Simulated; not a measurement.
**GePt: elastic constants**

The task, for GePt: get the elastic tensor.

Computed with an electronic-structure code (DFT PBE, scalar-relativistic, plane waves, PAW, unless a step's input says otherwise).

1 further run of the same task is left out (set aside as unsound or not needed).

### 1 Starting point

Symmetry: Pnma, No. 62, orthorhombic system. Conventional cell: a = 5.812 Å, b = 3.761 Å, c = 6.187 Å, α = 90.00°, β = 90.00°, γ = 90.00°. Around Ge (site symmetry m) lie 6 Pt at 2.50 to 2.71 Å. Around Pt (site symmetry m) lie 6 Ge at 2.50 to 2.71 Å.

Coordinates:

```
Ge Pt
1.0
     5.81184    0.00000    0.00000
     0.00000    3.76111    0.00000
     0.00000    0.00000    6.18740
Ge Pt
4 4
Direct
  0.18676 0.25000 0.58884
  0.31324 0.75000 0.08884
  0.68676 0.25000 0.91116
  0.81324 0.75000 0.41116
  0.99605 0.25000 0.19262
  0.50395 0.75000 0.69262
  0.49605 0.25000 0.30738
  0.00395 0.75000 0.80738
```

This cell was relaxed beforehand with the same method: volume 16.91 Å³/atom, gap on the mesh none (metal).

### 2 Elastic constants, atoms relaxed

input.yaml

```yaml
crystal:
  lattice:
    - [5.8118355393, 0.0, 0.0]
    - [0.0, 3.7611076066, 0.0]
    - [0.0, 0.0, 6.1873974775]
  atoms:
    - { symbol: Ge, position: [0.1867552148, 0.25, 0.588838493] }
    - { symbol: Ge, position: [0.3132447852, 0.75, 0.088838493] }
    - { symbol: Ge, position: [0.6867552148, 0.25, 0.911161507] }
    - { symbol: Ge, position: [0.8132447852, 0.75, 0.411161507] }
    - { symbol: Pt, position: [0.9960516652, 0.25, 0.1926172821] }
    - { symbol: Pt, position: [0.5039483348, 0.75, 0.6926172821] }
    - { symbol: Pt, position: [0.4960516652, 0.25, 0.3073827179] }
    - { symbol: Pt, position: [0.0039483348, 0.75, 0.8073827179] }
basis:
  ecutwfc: 420
kpoints:
  mp_grid: { grid: [4, 4, 4] }
hamiltonian:
  xc: pbe
scf:
  occupations: { method: fermi_dirac, width: 0.15 }
output:
  forces: true
  stress: true
  eigenvalues: true
elastic:
  mode: relaxed_ion
  amplitude: 0.005
  stencil: two_point
```

Launch:

```
dft run input.yaml --threads 1 --pin off --max-ram 2560MiB --backend cpu --events-out ev --progress --plain --runs-dir out
```

Q: Predict the outcome of this session. Wanted: C11, C12, C44; C33, C13, C66; B, G, E; Poisson ratio; Debye temperature.

The runs gave:

```
                    quantity             value
 C11, C12, C44 (relaxed-ion)  199, 129, 63 GPa
 C33, C13, C66 (relaxed-ion)  184, 105, 48 GPa
B, G, E (Hill) (relaxed-ion)  138, 49, 131 GPa
 Poisson ratio (relaxed-ion)              0.34
           Debye temperature             251 K
```

**Reading.** It is stable against strain: the least eigenvalue of C is 48 GPa. B/G = 2.85 lies over 1.75, which by Pugh's rule of thumb suggests ductile behaviour; Young's modulus ranges from about 82 to 158 GPa with direction. A measured Debye temperature of GePt is 274 K (ceramic; “Strong Electron-Phonon Coupling Superconductivity Induced by a Low-lying Phonon in IrGe”, 2018, arxiv:1803.07238); the calculated 251 K misses it by -8.5 %. Spin-orbit coupling is left out for Pt.

**Sources of the measured values.**

“Strong Electron-Phonon Coupling Superconductivity Induced by a Low-lying Phonon in IrGe”, 2018, arxiv:1803.07238 reports, for a ceramic of GePt: debye temperature 274 K.

Wall time of the runs with 8 atoms in the input: PBE cell relaxation (2 runs), 77 s to 2 min each; PBE elastic-constant run, 16 min. They ran on one thread of Intel Xeon Platinum 8488C (Sapphire Rapids). Each time covers all that its run computed. The hosts were shared with other jobs. The program was a development build.
